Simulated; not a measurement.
# C3H9AlS: trial inputs and their diagnosis

3 inputs were typed for C3H9AlS. Each is run as it stands; the log then has to tell whether the result can be used.

Computed with an electronic-structure code, Gaussian basis. Level: the settings change from run to run.

### 1 The geometry

An earlier PBE0-D4 in a triple-zeta def2 set relaxation fixed the geometry.

14 atoms, charge 0, spin multiplicity 1.

Atoms are counted from 1 here; the program's logs count them from 0.

Bond lengths: C1–C2 1.514 Å, C1–H6 1.092 Å, C1–H7 1.092 Å, C1–H8 1.092 Å, C2–S3 1.813 Å, C2–H9 1.093 Å, C2–H10 1.092 Å, S3–C4 1.846 Å, S3–Al5 2.418 Å, C4–Al5 1.964 Å, C4–H11 1.088 Å, C4–H12 1.089 Å, Al5–H13 1.585 Å, Al5–H14 1.589 Å. Angles: C2–C1–H6 111.0°, C2–C1–H7 109.9°, C2–C1–H8 111.5°, H6–C1–H7 108.2°, H6–C1–H8 108.3°, H7–C1–H8 107.9°, C1–C2–S3 110.5°, C1–C2–H9 111.6°, C1–C2–H10 111.2°, S3–C2–H9 106.9°, S3–C2–H10 107.9°, H9–C2–H10 108.5°, C2–S3–C4 100.8°, C2–S3–Al5 100.4°, C4–S3–Al5 52.8°, S3–C4–Al5 78.7°, S3–C4–H11 109.2°, S3–C4–H12 107.3° and more.

### 2 Input 1

File in.yaml:

```yaml
crystal:
  periodic: [false, false, false]
  atoms:
    - {symbol: C, position_ang: [-2.007807, 0.457212, -0.759842]}
    - {symbol: C, position_ang: [-0.784250, -0.420867, -0.608849]}
    - {symbol: S, position_ang: [0.727126, 0.577400, -0.685664]}
    - {symbol: C, position_ang: [1.954302, -0.598965, 0.033322]}
    - {symbol: Al, position_ang: [1.454240, 0.448681, 1.616909]}
    - {symbol: H, position_ang: [-2.079282, 1.172230, 0.061850]}
    - {symbol: H, position_ang: [-2.909664, -0.158786, -0.754233]}
    - {symbol: H, position_ang: [-1.987195, 1.014642, -1.698620]}
    - {symbol: H, position_ang: [-0.718611, -1.160048, -1.410724]}
    - {symbol: H, position_ang: [-0.790917, -0.946685, 0.348553]}
    - {symbol: H, position_ang: [1.629780, -1.618801, -0.164378]}
    - {symbol: H, position_ang: [2.908775, -0.409035, -0.455357]}
    - {symbol: H, position_ang: [2.385656, 1.659555, 2.039809]}
    - {symbol: H, position_ang: [0.205046, -0.045831, 2.466122]}
basis:
  gaussian: {orbitals: "6-31++G**"}
hamiltonian: {xc: {name: B3LYP-D3}, dispersion: d3bj, pseudopotentials: {relativity: none}}
```

Launch:

```sh
dft run in.yaml --threads 4 --pin off --events-out ev --progress --plain --max-ram 10444MiB
```

What it wrote:

```text
Error: YAML parse error: error: line 20 column 19: hamiltonian.xc: no functional is named "B3LYP-D3"; the names, which are not case-sensitive, are SVWN5, SPW92, PBE, PBE0, PBEsol, revPBE, revPBE0, RPBE, rPW86-PBE, HSE06, wPBEh, LC-wPBE, HISS, HF, BLYP, B3LYP, B3LYP5, BHLYP, CAM-B3LYP, r2SCAN, r2SCANh, r2SCAN0, r2SCAN50, B97, wB97, wB97X, wB97X-V, B97M-V, wB97M-V, B2PLYP, B2GP-PLYP, PBE0-DH, PBE-QIDH
  --> <input>:20:19
   |
18 | basis:
19 |   gaussian: {orbitals: "6-31++G**"}
20 | hamiltonian: {xc: {name: B3LYP-D3}, dispersion: d3bj, pseudopotentials: {relativity…
   |                   ^ hamiltonian.xc: no functional is named "B3LYP-D3"; the names, which are not case-sensitive, are SVWN5, SPW92, PBE, PBE0, PBEsol, revPBE, revPBE0, RPBE, rPW86-PBE, HSE06, wPBEh, LC-wPBE, HISS, HF, BLYP, B3LYP, B3LYP5, BHLYP, CAM-B3LYP, r2SCAN, r2SCANh, r2SCAN0, r2SCAN50, B97, wB97, wB97X, wB97X-V, B97M-V, wB97M-V, B2PLYP, B2GP-PLYP, PBE0-DH, PBE-QIDH
```

It took 0.05 s on 4 threads of Intel Xeon Platinum 8488C, shared host.

Diagnosis: Refused before any calculation. The method's name isn't one that the program takes here. Fix: name a functional that the program knows.

### 3 Input 2

File in.yaml:

```yaml
crystal:
  periodic: [false, false, false]
  atoms:
    - {symbol: C, position_ang: [-2.007807, 0.457212, -0.759842]}
    - {symbol: C, position_ang: [-0.784250, -0.420867, -0.608849]}
    - {symbol: S, position_ang: [0.727126, 0.577400, -0.685664]}
    - {symbol: C, position_ang: [1.954302, -0.598965, 0.033322]}
    - {symbol: Al, position_ang: [1.454240, 0.448681, 1.616909]}
    - {symbol: H, position_ang: [-2.079282, 1.172230, 0.061850]}
    - {symbol: H, position_ang: [-2.909664, -0.158786, -0.754233]}
    - {symbol: H, position_ang: [-1.987195, 1.014642, -1.698620]}
    - {symbol: H, position_ang: [-0.718611, -1.160048, -1.410724]}
    - {symbol: H, position_ang: [-0.790917, -0.946685, 0.348553]}
    - {symbol: H, position_ang: [2.908775, -0.409035, -0.405357]}
    - {symbol: H, position_ang: [2.908775, -0.409035, -0.455357]}
    - {symbol: H, position_ang: [2.385656, 1.659555, 2.039809]}
    - {symbol: H, position_ang: [0.205046, -0.045831, 2.466122]}
basis:
  gaussian: {orbitals: "6-31G*"}
magnetization: {spin_polarized: true, initial_magnetization: 0}
hamiltonian: {xc: {name: r2SCAN}}
correlation: {method: rpa}
```

Launched as before.

What it wrote, cut to the lines that bear on the results:

```text
Functional definition: r2SCAN
  name "r2SCAN"
  cite "Furness, Kaplan, Ning, Perdew & Sun, J. Phys. Chem. Lett. 11, 8208 (2020) doi:10.1021/acs.jpclett.0c02405"
  cite "Furness, Kaplan, Ning, Perdew & Sun, J. Phys. Chem. Lett. 11, 9248 (2020) doi:10.1021/acs.jpclett.0c03077"
  parent r2scan
[...]
1052 factors; integrals over basis functions are off by at most 8.2e-4 eV
[...]
mean field -20434.14301021 eV, -750.9409048655 hartree, gradient 3.5e-6 eV, S^2 0.000000; 0 other end points of the search recorded, 0 dependent functions left out
13 core orbitals not correlated: weight in the atoms' cores, before any rotation towards them, 1.000 or more for the frozen orbitals, at most 0.000 for the correlated occupied ones
reference -20380.78793436 eV, -748.9801419935 hartree; 15, 15 occupied and 73, 73 virtual orbitals, 1052 factors
Total energy: -20406.11406281 eV, -749.9108600474 hartree
```

It took 2.2 s on 4 threads of Intel Xeon Platinum 8488C, shared host; peak memory 0.32 GiB.

Diagnosis: It ended without an error, which proves nothing about the input. One atom was put on top of another. The shortest distance is 0.05 Å (H11–H12), against 1.09 Å in the relaxed molecule. Its energy is no property of the relaxed molecule. Cure: restore the atom's position.

### 4 Input 3

File in.yaml:

```yaml
crystal:
  periodic: [false, false, false]
  atoms:
    - {symbol: C, position_ang: [-2.007807, 0.457212, -0.759842]}
    - {symbol: C, position_ang: [-0.784250, -0.420867, -0.608849]}
    - {symbol: S, position_ang: [0.727126, 0.577400, -0.685664]}
    - {symbol: C, position_ang: [1.954302, -0.598965, 0.033322]}
    - {symbol: Al, position_ang: [1.454240, 0.448681, 1.616909]}
    - {symbol: H, position_ang: [-2.079282, 1.172230, 0.061850]}
    - {symbol: H, position_ang: [-2.909664, -0.158786, -0.754233]}
    - {symbol: H, position_ang: [-1.987195, 1.014642, -1.698620]}
    - {symbol: H, position_ang: [-0.718611, -1.160048, -1.410724]}
    - {symbol: H, position_ang: [-0.790917, -0.946685, 0.348553]}
    - {symbol: H, position_ang: [1.629780, -1.618801, -0.164378]}
    - {symbol: H, position_ang: [2.908775, -0.409035, -0.455357]}
    - {symbol: H, position_ang: [2.385656, 1.659555, 2.039809]}
    - {symbol: H, position_ang: [0.205046, -0.045831, 2.466122]}
basis:
  gaussian: {orbitals: def2-TZVPD, final_grid: {core_spheres: 1, valence_spheres: 1, degree: 3}}
hamiltonian: {xc: {name: r2SCAN}}
output: {forces: true}
```

The command is unchanged.

What it wrote, cut to the lines that bear on the results:

```text
Functional definition: r2SCAN
  name "r2SCAN"
  cite "Furness, Kaplan, Ning, Perdew & Sun, J. Phys. Chem. Lett. 11, 8208 (2020) doi:10.1021/acs.jpclett.0c02405"
  cite "Furness, Kaplan, Ning, Perdew & Sun, J. Phys. Chem. Lett. 11, 9248 (2020) doi:10.1021/acs.jpclett.0c03077"
  parent r2scan
[...]
1538 factors; their error is unknown
[...]
a density is far from that of the atoms, so the factors are made again for it
2669 factors; integrals over basis functions are off by at most 1.8e-4 eV
[...]
mean field -21027.96056983 eV, -772.7632976777 hartree, gradient 2.6e-5 eV, S^2 0.000000; 0 other end points of the search recorded, 0 dependent functions left out
[...]
reference -21027.96057058 eV, -772.7632977051 hartree; 28, 28 occupied and 253, 253 virtual orbitals, 2669 factors
Total energy: -21027.96057058 eV, -772.7632977051 hartree
[...]
Atom 4 at     1.454240     0.448681     1.616909 Å, force   -13.721517   -19.112578   -33.946773 eV/Å
Atom 5 at    -2.079282     1.172230     0.061850 Å, force     8.999810    21.232662     7.343691 eV/Å
Atom 6 at    -2.909664    -0.158786    -0.754233 Å, force    -4.181638     3.289092     1.921569 eV/Å
Atom 7 at    -1.987195     1.014642    -1.698620 Å, force    -2.804913     1.765982     1.422964 eV/Å
Atom 8 at    -0.718611    -1.160048    -1.410724 Å, force     3.699339    -1.463902     3.436257 eV/Å
Atom 9 at    -0.790917    -0.946685     0.348553 Å, force    -2.902779     6.279238    -4.074860 eV/Å
Atom 10 at     1.629780    -1.618801    -0.164378 Å, force    -5.978715    -3.493759    -8.468133 eV/Å
Atom 11 at     2.908775    -0.409035    -0.455357 Å, force     6.836771     2.311913    -7.481876 eV/Å
Atom 12 at     2.385656     1.659555     2.039809 Å, force     0.699216     2.953885     2.450656 eV/Å
Atom 13 at     0.205046    -0.045831     2.466122 Å, force     2.610285     6.586308     4.941077 eV/Å
Dipole moment:    -0.060901    -2.136221     3.222190 e Å
```

It took 18 s on 4 threads of Intel Xeon Platinum 8488C, shared host; peak memory 1.3 GiB.

**Diagnosis.** The run converged, but a converged run isn't a right one. The integration grid is far too coarse. Its energy carries the error of the grid. Fix: drop final_grid and take the default grid.

### 5 Summary

| input | level | ended | cause | time |
| --- | --- | --- | --- | --- |
| 1 | B3LYP-D3/6-31++G** | refused | the method's name isn't one that the program takes here | 0.05 s |
| 2 | RPA/6-31G* | converged | one atom was put on top of another | 2.2 s |
| 3 | r2SCAN/def2-TZVPD | converged | the integration grid is far too coarse | 18 s |

In words: 1 refused, 2 converged. A refusal costs next to no computing time. The dangerous case is the input that converges on a wrong geometry, charge, spin, basis or grid: often only a look at the input shows it.
